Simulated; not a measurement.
# C: stress in a strained cell

C is deformed so: equal xx and yy strain of +2 %. What stress and forces result, by LAPW, PAW and all-electron datasets made for the crystal?

Method: DFT LDA, scalar-relativistic.

## 1. The starting structure

The structure is cubic, space group Fd-3m (No. 227). The conventional cell has a = 3.567 Å, b = 3.567 Å, c = 3.567 Å, α = 90.00°, β = 90.00°, γ = 90.00°. C (site symmetry -43m) has 4 C at 1.54 Å as nearest neighbours.

As a file:

```
C
1.0
     0.00000    1.78340    1.78340
     1.78340    0.00000    1.78340
     1.78340    1.78340    0.00000
C
2
Direct
  0.50000 0.50000 0.50000
  0.75000 0.75000 0.75000
```

Atoms are numbered in the order of the input: C1, C2.

## 2. After the deformation

Space group Fd-3m before, I4_1/amd after.

## 3. LAPW, all electrons

The input, input.yaml:

```yaml
crystal:
  lattice:
    - [0.0, 1.819068, 1.7834]
    - [1.819068, 0.0, 1.7834]
    - [1.819068, 1.819068, 0.0]
  atoms:
    - { symbol: C, position: [0.5, 0.5, 0.5] }
    - { symbol: C, position: [0.75, 0.75, 0.75] }
kpoints:
  mp_grid: { grid: [20, 20, 20] }
  band_path:
    path:
      - [0.0, 0.0, 0.0]
      - [0.0, 0.5, 0.5]
      - [0.25, 0.75, 0.5]
      - [0.0, 0.5, 0.0]
      - [0.0, 0.0, 0.0]
      - [0.5, 0.5, 0.0]
      - [0.38005, 0.61995, 0.0]
      - [-0.38005, 0.38005, 0.0]
      - [0.0, 0.0, 0.0]
    npoints: 5
scf:
  occupations: { method: fermi_dirac, width: 0.08 }
hamiltonian:
  xc: lda
  pseudopotentials: { kind: all_electron, lapw: { basis_error: 0.0005 } }
output:
  forces: true
  stress: true
  eigenvalues: true
```

Run with:

```bash
> dft run input.yaml --threads 1 --pin off --max-ram 3072MiB --backend cpu --events-out ev --progress --plain --runs-dir out
```

Standard output, shortened:

```text
LAPW: plane waves up to 11.230 Å⁻¹, error target 5.0e-4 eV per atom; small_component_spin mean_spin; C in spheres of 0.783 Å, 6 of its electrons in bands, Dirac shells []
[...]
Pseudopotentials: kind: all_electron
Pseudopotential: C, LAPW, valence charge 6, Koelling and Harmon's equation, gaussian nucleus
Functional definition: SPW92
[...]
Crystal: 2 atoms, lattice volume = 11.803 Å³
Basis set: ecut = 480.4928852971941 eV, 283 PW (Γ), exchange–correlation at level 2
Bands: 10, of which v1, the nominal top of the filled ones, is band 6 counted from 1 (5 counted from 0)
Symmetry: 16 space group operations
Space group: I41/amd (ITA 141), of the structure as read, at distance tolerance 2.3e-5 Å
k-points: 641 of 8000
[...]
SCF iter   1: F=—  HF=-2058.517248 eV  |F-HF|=—  |Δ(HF+E_count)|=         —  Δρ=1.29e-1  dr2=1.43e0  ethr=1.19e-2  ⟨swp⟩=2.0  Hψ=47394  notcnv=0
[...]
SCF iter   5: F=-2057.831162 eV  HF=-2057.831162 eV  |F-HF|=1.06e-9  |Δ(HF+E_count)|=   3.57e-7  Δρ=1.62e-5  dr2=1.14e-8  ethr=2.07e-8  ⟨swp⟩=2.0  Hψ=14133  notcnv=0
[...]
NSCF: frozen V_eff on 41 k-points
SCF converged after 5 iterations
Free energy (F): -2057.831162 eV
[...]
E sigma→0 (E₀):  -2057.831162 eV
Fermi energy:    14.583374 eV
[...]
--- Forces (eV/Å), atoms counted from 1 ---
  atom   1  C      0.00000000     0.00000000     0.00000000
  atom   2  C      0.00000000     0.00000000     0.00000000
[...]
--- Stress (GPa, compression-positive) ---
      -34.136496       0.000000       0.000000
        0.000000     -34.136496       0.000000
        0.000000       0.000000     -16.907130
  P = ⅓ Tr σ = -28.3934 GPa (-283.934 kbar)
--- Band table (eV; the first three rows and the last of 641) ---
  k-point 0: bands = ["-250.3486", "-250.3381", "-8.1328", "12.5678", "12.5678", "12.8511", "17.9429", "18.1793", "18.1793", "25.3024"]
[...]
```

Run time: 34 s. Hardware: 1 thread of Arm Neoverse V2, shared host; peak memory 0.67 GiB.

Read from it: pressure -28.39 GPa; gap 3.52 eV.

## 4. PAW with frozen cores

The input, input.yaml:

```yaml
crystal:
  lattice:
    - [0.0, 1.819068, 1.7834]
    - [1.819068, 0.0, 1.7834]
    - [1.819068, 1.819068, 0.0]
  atoms:
    - { symbol: C, position: [0.5, 0.5, 0.5] }
    - { symbol: C, position: [0.75, 0.75, 0.75] }
kpoints:
  mp_grid: { grid: [20, 20, 20] }
scf:
  occupations: { method: fermi_dirac, width: 0.08 }
hamiltonian:
  xc: lda
  pseudopotentials: { kind: paw }
output:
  forces: true
  stress: true
  eigenvalues: true
  efg: { contact_densities: true }
  write_density: true
  write_potential: true
  elf: true
  volumetric_format: npy
```

Run with:

```bash
> dft run input.yaml --threads 1 --pin off --max-ram 3072MiB --backend cpu --events-out ev --progress --plain --runs-dir out
```

Standard output:

```text
Engine: dft
Pseudopotentials: kind: paw
Pseudopotential: C, paw, valence charge 4, recommended cutoff 420 eV (normal)
Functional definition: SPW92
  exchange = slater_x
  correlation = pw_c
Crystal: 2 atoms, lattice volume = 11.803 Å³
Basis set: ecut = 420 eV, 257 PW (Γ)
Bands: 8, of which v1, the nominal top of the filled ones, is band 4 counted from 1 (3 counted from 0)
Symmetry: 16 space group operations
Space group: I41/amd (ITA 141), of the structure as read, at distance tolerance 2.3e-5 Å
k-points: 641 of 8000
Non-local potential: C, projectors of the file, l = 0: 2, l = 1: 2, l = 2: 1
PAW form: soft (Blöchl's): semilocal exchange-correlation on the pseudo side does not see the compensation charge
PAW frozen core: C, regenerated for the run's functional, and the local potential with it (the file was generated under x = pbe(κ = 0.804, μ = 0.2195149727645171), c = pbe(β = 0.06672455060314922))
PAW one-centre angular grid: C, 110 points (default); XC on 64 Gauss nodes
Initial density: superposition of atomic densities (neutral atoms: chi_scale 0, normalization atom), corrected by the library's trained network
Initial wavefunctions: pseudopotential atomic-orbital guess
Functional: x = slater, c = lda
SCF iter   1: F=—  HF=-485.903295 eV  |F-HF|=—  |Δ(HF+E_count)|=         —  Δρ=6.75e-3  dr2=1.76e-3  ethr=1.77e-3  ⟨swp⟩=4.6  Hψ=32837  notcnv=0
preconditioner: auto → none  [insulator: Δε(μ)=3.528 eV  Ē_g=18.900 eV  σ=0.080 eV  W_gap=1.00  n_scr=0 (ndim 8)  ℏωp=30.6 eV  f_vac=0.000  D(μ)=0.00/eV (n_scr^D=0)  ε∞_Penn≈3.6]
SCF iter   2: F=—  HF=-485.902832 eV  |F-HF|=—  |Δ(HF+E_count)|=   4.63e-4  Δρ=3.15e-3  dr2=3.89e-4  ethr=2.20e-5  ⟨swp⟩=1.0  Hψ=10304  notcnv=0
SCF iter   3: F=—  HF=-485.902721 eV  |F-HF|=—  |Δ(HF+E_count)|=   1.11e-4  Δρ=1.16e-4  dr2=1.52e-6  ethr=4.86e-6  ⟨swp⟩=1.0  Hψ=5128  notcnv=0
SCF iter   4: F=—  HF=-485.902721 eV  |F-HF|=—  |Δ(HF+E_count)|=   1.68e-7  Δρ=3.71e-5  dr2=1.06e-7  ethr=1.89e-8  ⟨swp⟩=2.0  Hψ=7684  notcnv=0
iter 5 did not close the SCF: its close was put off for the readings that it lacked (scf_convergence_deferred on its scf_iter line)
SCF iter   5: F=-485.902721 eV  HF=-485.902721 eV  |F-HF|=2.27e-9  |Δ(HF+E_count)|=   4.39e-8  Δρ=8.65e-6  dr2=4.49e-9  ethr=1.32e-9  ⟨swp⟩=2.0  Hψ=7708  notcnv=0
SCF iter   6: F=-485.902721 eV  HF=-485.902721 eV  |F-HF|=4.55e-13  |Δ(HF+E_count)|=   1.72e-9  Δρ=2.12e-7  dr2=1.45e-12  ethr=5.61e-11  ⟨swp⟩=4.1  Hψ=23028  notcnv=0
SCF 1 converged in 6 iterations: F = -485.902721 eV  dr2 = 1.45e-12
SCF converged after 6 iterations
Free energy (F): -485.902721 eV
Harris-Foulkes:  -485.902721 eV  (|F-HF|=4.55e-13)
Internal energy: -485.902721 eV  (E = F + TS)
E sigma→0 (E₀):  -485.902721 eV
Fermi energy:    14.280480 eV
--- Per-component energies (eV) ---
  E_band       = 29.534144
  E_kinetic    = 181.732898
  E_local      = -127.132158  (includes V_loc(G=0)·N_el)
  E_nonlocal   = 54.877149
  E_hartree    = 27.087765
  E_xc         = -95.944911
  E_vxc        = -119.387128  (∫ρ·V_xc dr)
  E_paw        = -183.236492  (= ΣΔE_a)
  E_vpaw       = -14.732173  (= ΣTr[D̂ρ^β])
  E_aug_tail   = 0.000022  (compensation charges beyond the density's cutoff)
  E_ewald      = -343.412659
  E_core_change = 0.125665  (= ΣΔE_core)
  E_smearing   = -0.000000  (= −TS)
  E_closure    = 0.000000  (closes the sum)
  Σ components = -485.902721   (vs F -485.902721, Δ=0.00e0)
--- Forces (eV/Å), atoms counted from 1 ---
  atom   1  C      0.00000000     0.00000000     0.00000000
  atom   2  C      0.00000000     0.00000000     0.00000000
  max |Σ_I F_I| component: 2.22e-16 eV/Å
--- Stress (GPa, compression-positive) ---
      -34.214803       0.000000       0.000000
        0.000000     -34.214803       0.000000
        0.000000       0.000000     -16.996065
  P = ⅓ Tr σ = -28.4752 GPa (-284.752 kbar)
--- PAW observables at the nuclei: V_zz in 10²¹ V/m², potentials from the cell's mean, atoms counted from 1 ---
  atom   1  C  V_zz =    -0.090308   η = 0.0000   by run symmetry: allowed
            electrostatic potential = -418.351296 V   contact ρ = 849.770639 e/Å³
  atom   2  C  V_zz =    -0.090308   η = 0.0000   by run symmetry: allowed
            electrostatic potential = -418.351296 V   contact ρ = 849.770639 e/Å³
--- Band table (eV; the first three rows and the last of 641) ---
  k-point 0: bands = ["-8.4443", "12.2615", "12.2615", "12.5464", "17.6353", "17.8720", "17.8720", "24.9642"]
  k-point 1: bands = ["-8.3769", "11.8616", "12.1425", "12.3682", "17.8120", "18.0234", "18.1306", "25.0230"]
  k-point 2: bands = ["-8.1751", "10.7444", "11.8301", "12.0422", "18.2315", "18.4222", "18.7268", "25.1988"]
  k-point 640: bands = ["0.2178", "0.2178", "6.1103", "6.1103", "16.6870", "16.6870", "28.4435", "28.4435"]
```

Wall time 5.4 s (1 thread of Arm Neoverse V2, shared host); peak memory 0.34 GiB.

In short: pressure -28.48 GPa; gap on the k mesh 3.53 eV; Vzz C1 -0.09 (η = 0.00) (10²¹ V/m²).

The fields are shown in the conventional cell of this run's space group, carried over from its grid by interpolation.

Density in a lattice plane of the grid's cell (edges 2.57 and 3.57 Å, at 0.000 of the third edge), which holds C.

Ten even steps from ' ' (0.09 e/Å³) to '@' (1.86 e/Å³):
```
              ..........            
                                    
                                    
......                          ....
::::::....                  ....::::
====--::....              ....::--==
****++--::....          ....::--++**
%%%%##++--::....      ....::--++##%%
@@@@%%##++--::..........::--++##%%@@
@@@@@@%%**++----::::::----++**%%@@@@
@@@@@@@@%%**++==========++**%%@@@@@@
%%@@@@%%%%########**########%%%%@@@@
****######%%%%@@@@%%@@@@%%%%######**
====++++**##@@@@@@@@@@@@@@##**++++==
::::--==++**%%@@@@@@@@@@%%**++==--::
......::--++##%%@@@@@@%%##++--::....
    ....::--++##%%%%%%##++--::....  
      ....::==++******++==::....    
        ....::--======--::....      
          ......::::::......        
```
Columns run along the first of these edges and rows up along the second, over one cell in 18 and 20 even steps from the bottom left corner. Atoms in the plane (fractional): C at (0.00, 0.50), C at (0.50, 0.25).

ELF in the same plane.

Ten even steps from '0' (0.01) to '9' (0.93):
```
000000122222100000
000000001110000000
110000000000000001
322110000000001122
544321000000012344
665432100000123456
666543210001234566
344554321112345544
012466543234566421
002578765556787520
014799987678999741
357999987678999975
678999975357999987
678999742024799987
556787530003578765
234566431013466543
112345543334554321
001234566666543210
000123456665432100
000012344544321000
```
Columns run along the first of these edges and rows up along the second, over one cell in 18 and 20 even steps from the bottom left corner. Atoms in the plane (fractional): C at (0.00, 0.50), C at (0.50, 0.25).

Both are smooth fields of the valence electrons: close to the nuclei they are not physical.

The highest ELF values outside the cores: 0.94 on the C–C line, 0.7 Å from C.

## 5. All-electron PAW on datasets made for the crystal

Changes to input.yaml since step 4:

```diff
@@ -14,3 +14,3 @@
   xc: lda
-  pseudopotentials: { kind: paw }
+  pseudopotentials: { kind: all_electron, datasets: crystal }
 output:
@@ -20,5 +20 @@
   efg: { contact_densities: true }
-  write_density: true
-  write_potential: true
-  elf: true
-  volumetric_format: npy
```

Run with:

```bash
> dft run input.yaml --threads 1 --pin off --max-ram 3072MiB --backend cpu --events-out ev --progress --plain --runs-dir out
```

Standard output, shortened:

```text
[...]
Pseudopotentials: kind: all_electron
Pseudopotential: C, paw, valence charge 4, recommended cutoff 540 eV (normal), Koelling and Harmon's equation, gaussian nucleus
Functional definition: SPW92
[...]
Crystal: 2 atoms, lattice volume = 11.803 Å³
Basis set: ecut = 540 eV, 331 PW (Γ)
Bands: 8, of which v1, the nominal top of the filled ones, is band 4 counted from 1 (3 counted from 0)
Symmetry: 16 space group operations
Space group: I41/amd (ITA 141), of the structure as read, at distance tolerance 2.3e-5 Å
k-points: 641 of 8000
[...]
SCF iter   1: F=—  HF=-2058.286551 eV  |F-HF|=—  |Δ(HF+E_count)|=         —  Δρ=1.40e-1  dr2=1.57e0  ethr=1.92e-2  ⟨swp⟩=2.0  Hψ=30905  notcnv=0
[...]
SCF iter   6: F=-2057.831602 eV  HF=-2057.831602 eV  |F-HF|=9.15e-9  |Δ(HF+E_count)|=   3.82e-6  Δρ=2.31e-5  dr2=4.37e-9  ethr=2.51e-9  ⟨swp⟩=3.0  Hψ=10192  notcnv=0
[...]
SCF converged after 6 iterations
[...]
  The terms above E_closure are by the made datasets' own strengths, without shells solved beside the bands.
--- Forces (eV/Å), atoms counted from 1 ---
  atom   1  C      0.00000000     0.00000000     0.00000000
  atom   2  C      0.00000000     0.00000000     0.00000000
[...]
--- Stress (GPa, compression-positive) ---
      -34.136680       0.000000       0.000000
        0.000000     -34.136680       0.000000
        0.000000       0.000000     -16.906600
  P = ⅓ Tr σ = -28.3933 GPa (-283.933 kbar)
--- PAW observables at the nuclei: V_zz in 10²¹ V/m², potentials from the cell's mean, atoms counted from 1 ---
  atom   1  C  V_zz =    -0.080409   η = 0.0000   by run symmetry: allowed
            electrostatic potential = -416.315178 V   contact ρ = 849.924689 e/Å³
  atom   2  C  V_zz =    -0.080409   η = 0.0000   by run symmetry: allowed
            electrostatic potential = -416.315178 V   contact ρ = 849.924689 e/Å³
--- Band table (eV; the first three rows and the last of 641) ---
  k-point 0: bands = ["-8.1328", "12.5676", "12.5676", "12.8509", "17.9428", "18.1792"]
[...]
```

It took 19 s on 1 thread of Arm Neoverse V2, shared host; peak memory 0.61 GiB.

Read from it: pressure -28.39 GPa; gap on the k mesh 3.52 eV; Vzz C1 -0.08 (η = 0.00) (10²¹ V/m²).

## 6. Side by side

Stress (GPa, compression positive):

| method | xx | yy | zz | yz | xz | xy |
| --- | --- | --- | --- | --- | --- | --- |
| LAPW | -34.14 | -34.14 | -16.91 | 0.00 | 0.00 | 0.00 |
| PAW | -34.21 | -34.21 | -17.00 | 0.00 | 0.00 | 0.00 |
| crystal datasets | -34.14 | -34.14 | -16.91 | 0.00 | 0.00 | 0.00 |

```
          method  pressure (GPa)  gap on the k mesh (eV)  Vzz C1 (10²¹ V/m²)  SCF cycles, all passes
            LAPW          -28.39                    3.52                   –                       5
             PAW          -28.48                    3.53               -0.09                       6
crystal datasets          -28.39                    3.52               -0.08                       6
```

## 7. What came out

```
                                 quantity                                                 value
                                 pressure  LAPW -28.39, PAW -28.48, crystal datasets -28.39 GPa
largest shear or deviatoric stress (LAPW)                                             11.49 GPa
```

What this shows: The largest part of the stress beyond the pressure is 11.49 GPa in size, in the zz component; the atoms are carried along and not relaxed. No run of the undeformed cell stands beside it, so the pressure holds what the given cell had before the change. PAW: stress within 0.09 GPa of LAPW. Crystal datasets: stress within 0.01 GPa of LAPW.
